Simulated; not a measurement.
# C₄H₁₂GeS₄: a spread of methods and bases, part 2 of 2

Gaussian basis; the settings change from run to run. Earlier steps stand in the parts before.

### Step 8. PBE-QIDH/cc-pVTZ-DK

Options: charge -1, multiplicity 2, density fitting with cc-pVTZ-jkfit.

Contents of in.yaml:

```yaml
crystal:
  periodic: [false, false, false]
  atoms:
    - {symbol: C, position_ang: [2.515949, -0.238495, -1.704299]}
    - {symbol: S, position_ang: [1.517242, 1.156177, -1.111709]}
    - {symbol: Ge, position_ang: [-0.005941, 0.000483, 0.002175]}
    - {symbol: S, position_ang: [-1.073892, -1.443230, -1.290739]}
    - {symbol: C, position_ang: [-1.730964, -0.264708, -2.504425]}
    - {symbol: S, position_ang: [-1.356889, 1.547742, 0.825236]}
    - {symbol: C, position_ang: [-2.514515, 0.446932, 1.686522]}
    - {symbol: S, position_ang: [0.889696, -1.258701, 1.586087]}
    - {symbol: C, position_ang: [1.705872, 0.058290, 2.531114]}
    - {symbol: H, position_ang: [3.330316, 0.190913, -2.287494]}
    - {symbol: H, position_ang: [2.927436, -0.804206, -0.868919]}
    - {symbol: H, position_ang: [1.924403, -0.898009, -2.338588]}
    - {symbol: H, position_ang: [-2.298418, -0.850408, -3.227372]}
    - {symbol: H, position_ang: [-2.390826, 0.458329, -2.025875]}
    - {symbol: H, position_ang: [-0.922798, 0.257635, -3.015534]}
    - {symbol: H, position_ang: [-3.259982, 1.088944, 2.155350]}
    - {symbol: H, position_ang: [-2.001605, -0.132768, 2.453388]}
    - {symbol: H, position_ang: [-3.005766, -0.226105, 0.984456]}
    - {symbol: H, position_ang: [0.976842, 0.775425, 2.907212]}
    - {symbol: H, position_ang: [2.446162, 0.573449, 1.919738]}
    - {symbol: H, position_ang: [2.203277, -0.427089, 3.370577]}
basis:
  gaussian: {orbitals: cc-pVTZ-DK, fitting: {mean_field: cc-pVTZ-jkfit}}
total_charge: -1
magnetization: {spin_polarized: true, initial_magnetization: 1}
hamiltonian: {xc: {name: PBE-QIDH}}
output: {forces: true}
```

Run with:

```bash
$ dft run in.yaml --threads 4 --pin off --events-out ev --progress --plain --max-ram 46080MiB --backend cuda --devices 0, --max-vram 37GiB
```

Output, shortened:

```text
Functional definition: PBE-QIDH
  name "PBE-QIDH"
  cite "Brémond, Sancho-García, Pérez-Jiménez & Adamo, J. Chem. Phys. 141, 031101 (2014) doi:10.1063/1.4890314"
  cite "Perdew, Burke & Ernzerhof, Phys. Rev. Lett. 77, 3865 (1996) doi:10.1103/PhysRevLett.77.3865"
[...]
1367 factors; integrals over basis functions are off by at most 6.5e-1 eV
[...]
mean field -104857.85191653 eV, -3853.4549827277 hartree, gradient 5.4e-6 eV, S^2 0.764182; 6 other end points of the search recorded, 0 dependent functions left out
33 core orbitals not correlated: weight in the atoms' cores, before any rotation towards them, 1.000 or more for the frozen orbitals, at most 0.000 for the correlated occupied ones
reference -104857.85193379 eV, -3853.4549833619 hartree; 34, 33 occupied and 400, 401 virtual orbitals, 1367 factors
second order -51.42143311 eV of doubles, -0.00000000 eV of singles
[...]
Atom 11 at     1.924403    -0.898009    -2.338588 Å, force     0.045831     0.008931     0.086972 eV/Å
Atom 12 at    -2.298418    -0.850408    -3.227372 Å, force     0.086247     0.118854     0.103749 eV/Å
Atom 13 at    -2.390826     0.458329    -2.025875 Å, force     0.087058    -0.012880    -0.044614 eV/Å
Atom 14 at    -0.922798     0.257635    -3.015534 Å, force    -0.074437     0.009161     0.064203 eV/Å
Atom 15 at    -3.259982     1.088944     2.155350 Å, force     0.108456    -0.127196    -0.066191 eV/Å
Atom 16 at    -2.001605    -0.132768     2.453388 Å, force    -0.045493    -0.003988    -0.087444 eV/Å
Atom 17 at    -3.005766    -0.226105     0.984456 Å, force     0.064875     0.006363     0.074162 eV/Å
Atom 18 at     0.976842     0.775425     2.907212 Å, force     0.074007    -0.014105    -0.063557 eV/Å
Atom 19 at     2.446162     0.573449     1.919738 Å, force    -0.087498     0.007960     0.045188 eV/Å
Atom 20 at     2.203277    -0.427089     3.370577 Å, force    -0.071585     0.103936    -0.128098 eV/Å
Dipole moment:     0.000006     0.000003     0.000007 e Å
```

It took 31 s on 1 × H100 (card shared with other runs) with 4 threads of AMD EPYC 7R13, shared host; peak host memory 3 GiB.

Largest force 2.138 eV/Å, ⟨S²⟩ 0.764.

### Step 9. PBEsol/6-31G

This run has D4 dispersion.

Edit in.yaml of step 8 so:

```diff
@@ -25,6 +25,4 @@
 basis:
-  gaussian: {orbitals: cc-pVTZ-DK, fitting: {mean_field: cc-pVTZ-jkfit}}
-total_charge: -1
-magnetization: {spin_polarized: true, initial_magnetization: 1}
-hamiltonian: {xc: {name: PBE-QIDH}}
+  gaussian: {orbitals: 6-31G}
+hamiltonian: {xc: {name: PBEsol}, dispersion: d4}
 output: {forces: true}
```

Run with:

```bash
$ dft run in.yaml --threads 4 --pin off --events-out ev --progress --plain --max-ram 46080MiB --backend cpu
```

Output, shortened:

```text
Functional definition: PBEsol
  name "PBEsol"
  cite "Perdew et al., Phys. Rev. Lett. 100, 136406 (2008) doi:10.1103/PhysRevLett.100.136406"
  cite "Perdew, Burke & Ernzerhof, Phys. Rev. Lett. 77, 3865 (1996) doi:10.1103/PhysRevLett.77.3865"
  parent pbesol
[...]
2262 factors; their error is unknown
[...]
mean field -104029.04749266 eV, -3822.9969819344 hartree, gradient 2.6e-5 eV, S^2 0.000000; 0 other end points of the search recorded, 0 dependent functions left out
[...]
reference -104029.04753282 eV, -3822.9969834102 hartree; 66, 66 occupied and 75, 75 virtual orbitals, 2262 factors
Total energy: -104029.36802904 eV, -3823.0087614291 hartree
Atom 0 at     2.515949    -0.238495    -1.704299 Å, force     0.538318    -0.649758    -0.325960 eV/Å
Atom 1 at     1.517242     1.156177    -1.111709 Å, force    -0.106071     1.730587    -0.038346 eV/Å
[...]
Atom 11 at     1.924403    -0.898009    -2.338588 Å, force    -0.194254    -0.337700    -0.257934 eV/Å
Atom 12 at    -2.298418    -0.850408    -3.227372 Å, force    -0.227784    -0.167219    -0.304022 eV/Å
Atom 13 at    -2.390826     0.458329    -2.025875 Å, force    -0.271607     0.354620     0.137221 eV/Å
Atom 14 at    -0.922798     0.257635    -3.015534 Å, force     0.288484     0.278027    -0.240354 eV/Å
Atom 15 at    -3.259982     1.088944     2.155350 Å, force    -0.310078     0.190311     0.199795 eV/Å
Atom 16 at    -2.001605    -0.132768     2.453388 Å, force     0.153923    -0.297296     0.326026 eV/Å
Atom 17 at    -3.005766    -0.226105     0.984456 Å, force    -0.229136    -0.332865    -0.234459 eV/Å
Atom 18 at     0.976842     0.775425     2.907212 Å, force    -0.247999     0.357119     0.171481 eV/Å
Atom 19 at     2.446162     0.573449     1.919738 Å, force     0.312529     0.279944    -0.205359 eV/Å
Atom 20 at     2.203277    -0.427089     3.370577 Å, force     0.208540    -0.126168     0.335917 eV/Å
Dipole moment:     0.000036    -0.000002    -0.000004 e Å
```

It took 2.5 s on 4 threads of AMD EPYC 7R13, shared host.

Largest force 1.734 eV/Å, dipole 0.00 D.

### Step 10. wB97/def2-mTZVP

Set apart from the defaults: atoms shaken by 0.08 Å, high accuracy.

Contents of in.yaml:

```yaml
crystal:
  periodic: [false, false, false]
  atoms:
    - {symbol: C, position_ang: [2.504530, -0.329032, -1.735463]}
    - {symbol: S, position_ang: [1.545410, 1.233976, -1.050950]}
    - {symbol: Ge, position_ang: [-0.011245, -0.014064, 0.042307]}
    - {symbol: S, position_ang: [-1.106266, -1.559689, -1.171184]}
    - {symbol: C, position_ang: [-1.688507, -0.169818, -2.510813]}
    - {symbol: S, position_ang: [-1.333387, 1.631155, 0.797539]}
    - {symbol: C, position_ang: [-2.419978, 0.360010, 1.676671]}
    - {symbol: S, position_ang: [0.915640, -1.319357, 1.552039]}
    - {symbol: C, position_ang: [1.542928, 0.052359, 2.479768]}
    - {symbol: H, position_ang: [3.254069, 0.365463, -2.300291]}
    - {symbol: H, position_ang: [2.831809, -0.798034, -0.903845]}
    - {symbol: H, position_ang: [2.021572, -1.017748, -2.303254]}
    - {symbol: H, position_ang: [-2.399165, -0.818761, -3.330976]}
    - {symbol: H, position_ang: [-2.360329, 0.439679, -1.913901]}
    - {symbol: H, position_ang: [-0.837005, 0.237736, -3.053123]}
    - {symbol: H, position_ang: [-3.296738, 1.036707, 2.194543]}
    - {symbol: H, position_ang: [-2.041244, -0.205434, 2.457829]}
    - {symbol: H, position_ang: [-3.034800, -0.357599, 1.142692]}
    - {symbol: H, position_ang: [1.121642, 0.666080, 2.969194]}
    - {symbol: H, position_ang: [2.418374, 0.635670, 1.915770]}
    - {symbol: H, position_ang: [2.224333, -0.379216, 3.282587]}
basis:
  gaussian: {orbitals: def2-mTZVP}
hamiltonian: {xc: {name: wB97}}
accuracy: high
output: {forces: true}
```

Launched as before.

Output, shortened:

```text
Functional definition: wB97
  name "wB97"
  cite "Chai & Head-Gordon, J. Chem. Phys. 128, 084106 (2008) doi:10.1063/1.2834918"
  cite "Becke, J. Chem. Phys. 107, 8554 (1997) doi:10.1063/1.475007"
[...]
  # The coefficients of nought are those of the uniform gas.
[...]
      + integral(e_c_pw_opposite_spin*poly(b97_u_opposite, 1, cos1, cos2, cos3, cos4))
4939 factors; integrals over basis functions are off by at most 9.0e-8 eV
1243 factors; integrals over basis functions are off by at most 7.3e-9 eV
[...]
mean field -104207.24284994 eV, -3829.5455405291 hartree, gradient 8.6e-8 eV, S^2 0.000000; 0 other end points of the search recorded, 0 dependent functions left out
[...]
reference -104207.24284845 eV, -3829.5455404743 hartree; 66, 66 occupied and 170, 170 virtual orbitals, 4939 factors
Total energy: -104207.24284845 eV, -3829.5455404743 hartree
[...]
Atom 11 at     2.021572    -1.017748    -2.303254 Å, force    -2.024634    -1.473582    -2.178264 eV/Å
Atom 12 at    -2.399165    -0.818761    -3.330976 Å, force     2.142145     1.935362     2.433600 eV/Å
Atom 13 at    -2.360329     0.439679    -1.913901 Å, force     0.337062     0.627598    -0.393669 eV/Å
Atom 14 at    -0.837005     0.237736    -3.053123 Å, force    -0.122719     0.323450     0.431901 eV/Å
Atom 15 at    -3.296738     1.036707     2.194543 Å, force     2.275962    -1.526681    -1.132942 eV/Å
Atom 16 at    -2.041244    -0.205434     2.457829 Å, force     1.750116    -0.672366     1.613345 eV/Å
Atom 17 at    -3.034800    -0.357599     1.142692 Å, force     0.405184     0.168579    -1.240735 eV/Å
Atom 18 at     1.121642     0.666080     2.969194 Å, force    -7.551233     8.289514     5.967987 eV/Å
Atom 19 at     2.418374     0.635670     1.915770 Å, force    -2.194065    -1.094372     0.588413 eV/Å
Atom 20 at     2.224333    -0.379216     3.282587 Å, force    -0.813252    -0.106317    -0.795251 eV/Å
Dipole moment:    -0.003427    -0.031571     0.008122 e Å
```

It took 47 s on 4 threads of AMD EPYC 7R13, shared host; peak memory 2.6 GiB.

Largest force 14.574 eV/Å, dipole 0.16 D.

### Step 11. All runs side by side

```csv
level,charge,multiplicity,geometry,functions,energy (eV),time
wB97/6-31G,1,2,relaxed,141,-104183.974,40 s
r2SCAN0/def2-mTZVPP,0,1,"shaken, point charge",280,-104201.917,13 s
revPBE/def2-SVPD,0,1,shaken,322,-104160.445,3.3 s
B3LYP/def2-mTZVPP,0,1,relaxed,280,-104213.516,8 s
revPBE0/STO-3G,0,1,relaxed,86,-103016.662,2.6 s
r2SCAN/cc-pVTZ,0,1,relaxed,467,-104205.702,5 s
PBE-QIDH/cc-pVTZ-DK,-1,2,relaxed,467,-104874.992,31 s
PBEsol/6-31G,0,1,relaxed,141,-104029.368,2.5 s
wB97/def2-mTZVP,0,1,shaken,236,-104207.243,47 s
```

### Step 12. Summary of results

The summary covers parts 1 to 2.

| quantity | value |
| --- | --- |
| runs | 9 |
| quickest | PBEsol/6-31G, 2.5 s |
| slowest | wB97/def2-mTZVP, 47 s |
| spread of total energies, same state and geometry | 1196.9 eV |
| dipole, same state and geometry | 0.00 to 0.00 D |

**Reading.** wB97/def2-mTZVP took 18 times as long as PBEsol/6-31G. The jobs differ in tasks and options as well as level. Total energies at one charge and spin differ by 1197 eV between levels, so only differences within one level mean anything. At the PBE0-D4/def2-TZVP geometry and in the same state, runs without warnings or point charges leave forces up to 1.73 eV/Å (PBEsol/6-31G), against 14.6 eV/Å where the atoms were moved.
